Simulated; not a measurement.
**BeHBr+ (quartet): one geometry, many settings**

What do other methods and options give for BeHBr+ (quartet) at this geometry, and how long do they take?

The runs use an electronic-structure code, Gaussian basis; the settings change from run to run.

44 further runs of the same task are left out: 17 for a known fault of the program, 10 that didn't finish, 17 set aside as unsound or not needed. Runs told in other sessions of the task aren't counted.

## 1. The geometry

The geometry is a PBE0/def2-TZVP stationary point (not a proven minimum) of the parent state, kept for this charge and spin. No spin-orbit coupling is included. The filled d shell of Br may be among the frozen orbitals whatever the setting's name suggests.

3 atoms, charge 1, spin multiplicity 4.

Atoms are counted from 1 here; the program's logs count them from 0.

Bond lengths: Br1–Be2 2.083 Å, Be2–H3 1.539 Å. Angles: Br1–Be2–H3 69.7°.

## 2. BCCD on ROHF/cc-pVDZ

Input file in.yaml:

```yaml
crystal:
  periodic: [false, false, false]
  atoms:
    - {symbol: Br, position_ang: [0.000000, 0.011131, 0.226374]}
    - {symbol: Be, position_ang: [0.000000, -0.239372, -1.841083]}
    - {symbol: H, position_ang: [0.000000, 1.257889, -1.484206]}
basis:
  gaussian: {orbitals: cc-pVDZ}
total_charge: 1
magnetization: {spin_polarized: false, initial_magnetization: 3}
correlation: {method: bccd, electrons: outside_noble_gas}
scf: {omitted_lower_state_checks: [cluster_reference]}
```

The run is started by

```sh
> dft run in.yaml --threads 1 --pin off --events-out ev --progress --plain --max-ram 2393MiB
```

What it wrote, shortened:

```text
Functional definition: HF
  name "HF"
  cite "Fock, Z. Phys. 61, 126 (1930) doi:10.1007/BF01340294"
  parent pbe
[...]
487 factors; integrals over basis functions are off by at most 1.0e-3 eV
[...]
mean field -70399.69156932 eV, -2587.1409465475 hartree, gradient 2.3e-6 eV, S^2 3.750000; 6 other end points of the search recorded, 0 dependent functions left out
15 core orbitals not correlated: weight in the atoms' cores, before any rotation towards them, 1.000 or more for the frozen orbitals, at most 0.000 for the correlated occupied ones
reference -70399.69156932 eV, -2587.1409465475 hartree; 6, 3 occupied and 25, 28 virtual orbitals, 487 factors
second order -3.05284215 eV of doubles, -0.10842401 eV of singles
cycle   1  -3.56380954 eV  change   -4.0e-1 eV  update   5.2e-2
[...]
cycle  12  -3.71953663 eV  change   -1.2e-6 eV  update   5.3e-6
Total energy: -70403.41110594 eV, -2587.2776369974 hartree
Checks for a lower state left out: cluster_reference
```

Run time: 1.6 s. Hardware: 1 thread of AMD EPYC 7B13, shared host.

From the report: correlation -3.7195 eV; largest double amplitude 0.03.

## 3. BCCD/STO-3G

in.yaml: that of step 2 with these lines changed.

```diff
@@ -7,6 +7,7 @@
 basis:
-  gaussian: {orbitals: cc-pVDZ}
+  gaussian: {orbitals: STO-3G, fitting: {mean_field: def2-universal-jkfit}}
 total_charge: 1
 magnetization: {spin_polarized: false, initial_magnetization: 3}
+hamiltonian: {xc: {name: B3LYP}}
 correlation: {method: bccd, electrons: outside_noble_gas}
-scf: {omitted_lower_state_checks: [cluster_reference]}
+output: {forces: true}
```

The command is unchanged.

What it wrote, shortened:

```text
Functional definition: B3LYP
  name "B3LYP"
  cite "Stephens, Devlin, Chabalowski & Frisch, J. Phys. Chem. 98, 11623 (1994) doi:10.1021/j100096a001"
  cite "Becke, Phys. Rev. A 38, 3098 (1988) doi:10.1103/PhysRevA.38.3098"
  cite "Lee, Yang & Parr, Phys. Rev. B 37, 785 (1988) doi:10.1103/PhysRevB.37.785"
  cite "Vosko, Wilk & Nusair, Can. J. Phys. 58, 1200 (1980) doi:10.1139/p80-159"
[...]
335 factors; integrals over basis functions are off by at most 1.8e-2 eV
[...]
mean field -69679.50249772 eV, -2560.6744863280 hartree, gradient 7.9e-7 eV, S^2 3.750000; 2 other end points of the search recorded, 0 dependent functions left out
[...]
15 core orbitals not correlated: weight in the atoms' cores, before any rotation towards them, 1.000 or more for the frozen orbitals, at most 0.000 for the correlated occupied ones
reference -69641.25140440 eV, -2559.2687845760 hartree; 6, 3 occupied and 3, 6 virtual orbitals, 335 factors
second order -0.39513564 eV of doubles, -0.11925150 eV of singles
cycle   1  -0.63373291 eV  change   -1.2e-1 eV  update   4.1e-2
[...]
cycle  16  -0.71501496 eV  change    8.9e-8 eV  update   1.4e-7
[...]
Total energy: -69641.96641936 eV, -2559.2950608911 hartree
Atom 0 at     0.000000     0.011131     0.226374 Å, force    -0.000000    -0.488674     2.964047 eV/Å
Atom 1 at     0.000000    -0.239372    -1.841083 Å, force     0.000000    -0.342332    -1.991440 eV/Å
Atom 2 at     0.000000     1.257889    -1.484206 Å, force    -0.000000     0.831006    -0.972607 eV/Å
Dipole moment:     0.000000     0.231158    -0.372752 e Å
```

It took 1.4 s on 1 thread of AMD EPYC 7B13, shared host.

From the report: correlation -0.7150 eV; largest double amplitude 0.05.

## 4. CCSDT(Q)/B/6-31G

Input file in.yaml:

```yaml
crystal:
  periodic: [false, false, false]
  atoms:
    - {symbol: Br, position_ang: [0.000000, 0.011131, 0.226374]}
    - {symbol: Be, position_ang: [0.000000, -0.239372, -1.841083]}
    - {symbol: H, position_ang: [0.000000, 1.257889, -1.484206]}
basis:
  gaussian: {orbitals: 6-31G}
total_charge: 1
magnetization: {spin_polarized: true, initial_magnetization: 3}
hamiltonian: {xc: {name: B3LYP}}
correlation: {method: ccsdt_q_b, electrons: outside_noble_gas}
```

The command is unchanged.

What it wrote, shortened:

```text
Functional definition: B3LYP
  name "B3LYP"
  cite "Stephens, Devlin, Chabalowski & Frisch, J. Phys. Chem. 98, 11623 (1994) doi:10.1021/j100096a001"
  cite "Becke, Phys. Rev. A 38, 3098 (1988) doi:10.1103/PhysRevA.38.3098"
  cite "Lee, Yang & Parr, Phys. Rev. B 37, 785 (1988) doi:10.1103/PhysRevB.37.785"
  cite "Vosko, Wilk & Nusair, Can. J. Phys. 58, 1200 (1980) doi:10.1139/p80-159"
[...]
685 factors; integrals over basis functions are off by at most 2.0e-7 eV
[...]
mean field -70440.22023006 eV, -2588.6303473587 hartree, gradient 8.8e-7 eV, S^2 3.752561; 2 other end points of the search recorded, 0 dependent functions left out
15 core orbitals not correlated: weight in the atoms' cores, before any rotation towards them, 1.000 or more for the frozen orbitals, at most 0.000 for the correlated occupied ones
reference -70389.89806095 eV, -2586.7810417535 hartree; 6, 3 occupied and 19, 22 virtual orbitals, 685 factors
second order -1.14431625 eV of doubles, -0.13866504 eV of singles
cycle   1  -1.45015259 eV  change   -1.7e-1 eV  update   4.4e-2
[...]
cycle  17  -1.58543998 eV  change    2.3e-7 eV  update   1.1e-6
perturbative correction 0.00058199 eV, 0.0000213876 hartree
Total energy: -70391.48291895 eV, -2586.8392842106 hartree
```

Wall time 5.5 s (1 thread of AMD EPYC 7B13, shared host).

From the report: ⟨S²⟩ of the determinant 3.753 (pure quartet: 3.75); correlation -1.5849 eV; T1 0.019; largest double amplitude 0.05. The orbitals are Kohn-Sham ones, so correlation energy and T1 don't compare with those on Hartree-Fock orbitals.

## 5. HF (ROHF)/def2-SVP

Input file in.yaml:

```yaml
crystal:
  periodic: [false, false, false]
  atoms:
    - {symbol: Br, position_ang: [0.000000, 0.011131, 0.226374]}
    - {symbol: Be, position_ang: [0.000000, -0.239372, -1.841083]}
    - {symbol: H, position_ang: [0.000000, 1.257889, -1.484206]}
basis:
  gaussian: {orbitals: def2-SVP}
total_charge: 1
magnetization: {spin_polarized: false, initial_magnetization: 3}
hamiltonian: {xc: hf}
output: {orbitals: {seedname: orbitals}}
```

The command is unchanged.

What it wrote:

```text
Functional definition: HF
  name "HF"
  cite "Fock, Z. Phys. 61, 126 (1930) doi:10.1007/BF01340294"
  parent pbe
  exchange = exact_x
  correlation = 0
485 factors; integrals over basis functions are off by at most 8.3e-4 eV
mean field evaluation 1: about -70390.2723 eV, gradient 9.1e0 eV
mean field evaluation 2: about -70390.3462 eV, gradient 9.1e0 eV
mean field evaluation 4: about -70391.2159 eV, gradient 1.6e0 eV
mean field evaluation 8: about -70391.2640 eV, gradient 6.2e-1 eV
mean field evaluation 16: about -70391.2763 eV, gradient 4.0e-5 eV
mean field evaluation 32: about -70391.1977 eV, gradient 2.4e-1 eV
mean field evaluation 64: about -70391.0470 eV, gradient 7.9e-2 eV
mean field -70391.27628526 eV, -2586.8316905626 hartree, gradient 6.5e-6 eV, S^2 3.750000; 3 other end points of the search recorded, 0 dependent functions left out
reference -70391.27628526 eV, -2586.8316905626 hartree; 21, 18 occupied and 25, 28 virtual orbitals, 485 factors
Total energy: -70391.27628526 eV, -2586.8316905626 hartree
```

Run time: 0.85 s. Hardware: 1 thread of AMD EPYC 7B13, shared host.

## 6. CASSCF(5,6)/6-31G

in.yaml: that of step 5 with these lines changed.

```diff
@@ -7,6 +7,6 @@
 basis:
-  gaussian: {orbitals: def2-SVP}
+  gaussian: {orbitals: 6-31G, point_charges: [{charge: -1.00, position_ang: [4.590, -0.674, 0.662]}]}
 total_charge: 1
 magnetization: {spin_polarized: false, initial_magnetization: 3}
-hamiltonian: {xc: hf}
-output: {orbitals: {seedname: orbitals}}
+correlation: {active_space: {window: {electrons: 5, orbitals: 6}}}
+output: {forces: true}
```

Launched as before.

What it wrote, shortened:

```text
Functional definition: HF
  name "HF"
  cite "Fock, Z. Phys. 61, 126 (1930) doi:10.1007/BF01340294"
  parent pbe
[...]
418 factors; integrals over basis functions are off by at most 5.6e-4 eV
[...]
mean field -70393.20838733 eV, -2586.9026940041 hartree, gradient 2.6e-6 eV, S^2 3.750000; 4 other end points of the search recorded, 0 dependent functions left out
reference -70393.20838733 eV, -2586.9026940041 hartree; 21, 18 occupied and 19, 22 virtual orbitals, 418 factors
state -70393.55733438 eV, -2586.9155175716 hartree
[...]
Total energy: -70393.55733438 eV, -2586.9155175716 hartree
Atom 0 at     0.000000     0.011131     0.226374 Å, force     0.399691    -0.421793     3.365407 eV/Å
Atom 1 at     0.000000    -0.239372    -1.841083 Å, force     0.148146    -0.822250    -2.468932 eV/Å
Atom 2 at     0.000000     1.257889    -1.484206 Å, force     0.106402     1.125570    -0.728000 eV/Å
Dipole moment:     0.176036     0.168672    -0.449576 e Å
```

It took 1.6 s on 1 thread of AMD EPYC 7B13, shared host.

From the report: 90 determinants; active occupations 1.98, 1.00, 1.00, 1.00, 0.01, 0.01.

## 7. BCCD/cc-pVDZ

Input file in.yaml:

```yaml
crystal:
  periodic: [false, false, false]
  atoms:
    - {symbol: Br, position_ang: [0.000000, 0.011131, 0.226374]}
    - {symbol: Be, position_ang: [0.000000, -0.239372, -1.841083]}
    - {symbol: H, position_ang: [0.000000, 1.257889, -1.484206]}
basis:
  gaussian: {orbitals: cc-pVDZ}
total_charge: 1
magnetization: {spin_polarized: false, initial_magnetization: 3}
hamiltonian: {xc: {name: PBE}}
correlation: {method: bccd, electrons: valence}
output: {forces: true}
```

Launched as before.

What it wrote, shortened:

```text
Functional definition: PBE
  name "PBE"
  cite "Perdew, Burke & Ernzerhof, Phys. Rev. Lett. 77, 3865 (1996) doi:10.1103/PhysRevLett.77.3865"
  parent pbe
[...]
487 factors; integrals over basis functions are off by at most 1.0e-3 eV
[...]
mean field -70437.50099660 eV, -2588.5304173722 hartree, gradient 2.1e-6 eV, S^2 3.750000; 6 other end points of the search recorded, 0 dependent functions left out
[...]
9 core orbitals not correlated: weight in the atoms' cores, before any rotation towards them, 1.000 or more for the frozen orbitals, at most 0.000 for the correlated occupied ones
reference -70399.22514813 eV, -2587.1238058853 hartree; 12, 9 occupied and 25, 28 virtual orbitals, 487 factors
second order -3.68226307 eV of doubles, -0.40345160 eV of singles
cycle   1  -4.37384260 eV  change   -2.9e-1 eV  update   4.6e-2
[...]
cycle  16  -4.48487268 eV  change   -1.7e-8 eV  update   9.3e-8
[...]
Total energy: -70403.71002081 eV, -2587.2886219162 hartree
Atom 0 at     0.000000     0.011131     0.226374 Å, force    -0.000000    -0.054258     2.446719 eV/Å
Atom 1 at     0.000000    -0.239372    -1.841083 Å, force    -0.000000    -0.682384    -2.138025 eV/Å
Atom 2 at     0.000000     1.257889    -1.484206 Å, force     0.000000     0.736641    -0.308694 eV/Å
Dipole moment:    -0.000000     0.232162    -0.386568 e Å
```

Wall time 10 s (1 thread of AMD EPYC 7B13, shared host).

From the report: correlation -4.4849 eV; largest double amplitude 0.03.

## 8. CCSD on UHF/cc-pVDZ

in.yaml: that of step 7 with these lines changed.

```diff
@@ -9,5 +9,4 @@
 total_charge: 1
-magnetization: {spin_polarized: false, initial_magnetization: 3}
-hamiltonian: {xc: {name: PBE}}
-correlation: {method: bccd, electrons: valence}
+magnetization: {spin_polarized: true, initial_magnetization: 3}
+correlation: {method: ccsd, electrons: outside_noble_gas}
 output: {forces: true}
```

Same command.

What it wrote, shortened:

```text
Functional definition: HF
  name "HF"
  cite "Fock, Z. Phys. 61, 126 (1930) doi:10.1007/BF01340294"
  parent pbe
[...]
487 factors; integrals over basis functions are off by at most 1.0e-3 eV
[...]
mean field -70399.85559393 eV, -2587.1469743409 hartree, gradient 2.4e-6 eV, S^2 3.762544; 9 other end points of the search recorded, 0 dependent functions left out
determinant -70399.85559393 eV, -2587.1469743409 hartree, with singles and doubles -70403.41636051 eV, -2587.2778300991 hartree
determinant -70399.63472893 eV, -2587.1388577018 hartree, with singles and doubles -70403.13740655 eV, -2587.2675787302 hartree
determinant -70397.79819572 eV, -2587.0713663513 hartree, with singles and doubles -70401.48668037 eV, -2587.2069156619 hartree
determinant -70397.66729682 eV, -2587.0665559053 hartree, with singles and doubles -70401.10744723 eV, -2587.1929791012 hartree
[...]
determinant -70399.63472893 eV, -2587.1388577018 hartree, with singles and doubles -70403.13921346 eV, -2587.2676451329 hartree
15 core orbitals not correlated: weight in the atoms' cores, before any rotation towards them, 1.000 or more for the frozen orbitals, at most 0.000 for the correlated occupied ones
reference -70399.85559393 eV, -2587.1469743409 hartree; 6, 3 occupied and 25, 28 virtual orbitals, 487 factors
second order -2.99414194 eV of doubles, -0.00000000 eV of singles
cycle   1  -3.56112100 eV  change    2.1e-6 eV  update   2.6e-6
[...]
cycle   6  -3.56111799 eV  change   -4.4e-8 eV  update   6.5e-8
[...]
Total energy: -70403.41671192 eV, -2587.2778430133 hartree
Atom 0 at     0.000000     0.011131     0.226374 Å, force     0.000000    -0.048794     2.505886 eV/Å
Atom 1 at     0.000000    -0.239372    -1.841083 Å, force    -0.000000    -0.696706    -2.196949 eV/Å
Atom 2 at     0.000000     1.257889    -1.484206 Å, force     0.000000     0.745500    -0.308937 eV/Å
Dipole moment:    -0.000000     0.232362    -0.384454 e Å
```

Wall time 4.7 s (1 thread of AMD EPYC 7B13, shared host).

From the report: ⟨S²⟩ of the determinant 3.763 (pure quartet: 3.75); correlation -3.5611 eV; T1 0.020; largest double amplitude 0.04.

## 9. NEVPT2(7,8)/cc-pVDZ

Input file in.yaml:

```yaml
crystal:
  periodic: [false, false, false]
  atoms:
    - {symbol: Br, position_ang: [0.000000, 0.011131, 0.226374]}
    - {symbol: Be, position_ang: [0.000000, -0.239372, -1.841083]}
    - {symbol: H, position_ang: [0.000000, 1.257889, -1.484206]}
basis:
  gaussian: {orbitals: cc-pVDZ}
total_charge: 1
magnetization: {spin_polarized: false, initial_magnetization: 3}
correlation: {method: sc_nevpt2, electrons: outside_noble_gas, active_space: {window: {electrons: 7, orbitals: 8}, states: [{multiplicity: 4, weights: [0.5, 1, 0.5]}, {multiplicity: 6, weights: [1]}], root: 1}}
scf: {lower_state_search: off}
```

Launched as before.

What it wrote, shortened:

```text
Functional definition: HF
  name "HF"
  cite "Fock, Z. Phys. 61, 126 (1930) doi:10.1007/BF01340294"
  parent pbe
[...]
879 factors; integrals over basis functions are off by at most 1.7e-7 eV
[...]
mean field -70399.69167146 eV, -2587.1409503011 hartree, gradient 2.3e-6 eV, S^2 3.750000; 0 other end points of the search recorded, 0 dependent functions left out
reference -70399.69167146 eV, -2587.1409503011 hartree; 21, 18 occupied and 25, 28 virtual orbitals, 879 factors
state -70400.38265031 eV, -2587.1663433058 hartree
state -70399.99754966 eV, -2587.1521911179 hartree
state -70398.22765211 eV, -2587.0871485826 hartree
state -70400.38265031 eV, -2587.1663433058 hartree; corrected -70402.93597891 eV, -2587.2601764010 hartree
state -70399.99754966 eV, -2587.1521911179 hartree; corrected -70402.65222452 eV, -2587.2497486193 hartree
state -70398.22765211 eV, -2587.0871485826 hartree; corrected -70400.97139342 eV, -2587.1879792159 hartree
state -70392.25680982 eV, -2586.8677241755 hartree
state -70392.25680982 eV, -2586.8677241755 hartree; corrected -70394.77122494 eV, -2586.9601272269 hartree
Total energy: -70402.65222452 eV, -2587.2497486193 hartree
Checks for a lower state left out: stability, starts, cluster_reference, orbital_swaps, neighbouring_geometries, increment
```

Wall time 6.5 s (1 thread of AMD EPYC 7B13, shared host).

From the report: 792 determinants; active occupations (of the averaged states) 1.95, 1.35, 1.33, 1.01, 0.85, 0.49, 0.02, 0.01.

## 10. CCSD(T)/6-31G

Input file in.yaml:

```yaml
crystal:
  periodic: [false, false, false]
  atoms:
    - {symbol: Br, position_ang: [0.000000, 0.011131, 0.226374]}
    - {symbol: Be, position_ang: [0.000000, -0.239372, -1.841083]}
    - {symbol: H, position_ang: [0.000000, 1.257889, -1.484206]}
basis:
  gaussian: {orbitals: 6-31G}
total_charge: 1
magnetization: {spin_polarized: false, initial_magnetization: 3}
hamiltonian: {xc: {name: PBE}}
correlation: {method: ccsd_t, electrons: outside_noble_gas, diis_vectors: 1}
accuracy: high
```

Launched as before.

What it wrote, shortened:

```text
Functional definition: PBE
  name "PBE"
  cite "Perdew, Burke & Ernzerhof, Phys. Rev. Lett. 77, 3865 (1996) doi:10.1103/PhysRevLett.77.3865"
  parent pbe
[...]
693 factors; integrals over basis functions are off by at most 4.7e-9 eV
[...]
mean field -70427.79550266 eV, -2588.1737470483 hartree, gradient 2.5e-8 eV, S^2 3.750000; 6 other end points of the search recorded, 0 dependent functions left out
[...]
15 core orbitals not correlated: weight in the atoms' cores, before any rotation towards them, 1.000 or more for the frozen orbitals, at most 0.000 for the correlated occupied ones
reference -70389.70780091 eV, -2586.7740498259 hartree; 6, 3 occupied and 19, 22 virtual orbitals, 693 factors
second order -1.18342281 eV of doubles, -0.23281459 eV of singles
cycle   1  -1.59062538 eV  change   -1.8e-1 eV  update   4.4e-2
[...]
cycle  45  -1.69094979 eV  change   3.9e-11 eV  update  7.7e-10
perturbative correction -0.03307297 eV, -0.0012154091 hartree
Total energy: -70391.43182367 eV, -2586.8374064938 hartree
```

Run time: 6 s. Hardware: 1 thread of AMD EPYC 7B13, shared host.

From the report: correlation -1.7240 eV; T1 0.027; largest double amplitude 0.04. The orbitals are Kohn-Sham ones, so correlation energy and T1 don't compare with those on Hartree-Fock orbitals.

## 11. The runs in one table

Where basis and cores are those of an earlier UCCSDT(Q)/cc-pVDZ run (-70403.5151 eV), and the records show the same count of frozen orbitals and kind of state, the miss against it is given; a blank cell means that this couldn't be shown.

```
                                             level         correlated  functions  energy (eV)  from UCCSDT(Q) (meV)    time
                              BCCD on ROHF/cc-pVDZ  outside noble gas         46  -70403.4111                 103.9   1.6 s
                   BCCD/STO-3G (on B3LYP orbitals)  outside noble gas         24  -69641.9664                         1.4 s
              CCSDT(Q)/B/6-31G (on B3LYP orbitals)  outside noble gas         40  -70391.4829                         5.5 s
                                HF (ROHF)/def2-SVP                            46  -70391.2763                        0.85 s
         CASSCF(5,6)/6-31G (beside a point charge)                            40  -70393.5573                         1.6 s
                    BCCD/cc-pVDZ (on PBE orbitals)            valence         46  -70403.7100                          10 s
                               CCSD on UHF/cc-pVDZ  outside noble gas         46  -70403.4167                  98.3   4.7 s
NEVPT2(7,8)/cc-pVDZ (excited root 1 of an average)  outside noble gas         46  -70402.6522                         6.5 s
                   CCSD(T)/6-31G (on PBE orbitals)  outside noble gas         40  -70391.4318                           6 s
```

## 12. Outcome

| quantity | value |
| --- | --- |
| runs | 9 |
| quickest | HF (ROHF)/def2-SVP, 0.85 s |
| slowest | BCCD/cc-pVDZ (on PBE orbitals), 10 s |

Total energies in different bases, with other cores or another treatment of relativity can't be set against each other. «valence» and «outside noble gas» are the program's key words; the logs give how many orbitals each freezes, and for Ga to Kr the 3d shell needn't follow the word's plain sense. BCCD/cc-pVDZ (on PBE orbitals) took 12 times as long as HF (ROHF)/def2-SVP; the jobs differ in more than the method. Among the correlated runs with a miss given, it spans +98 to +104 meV.
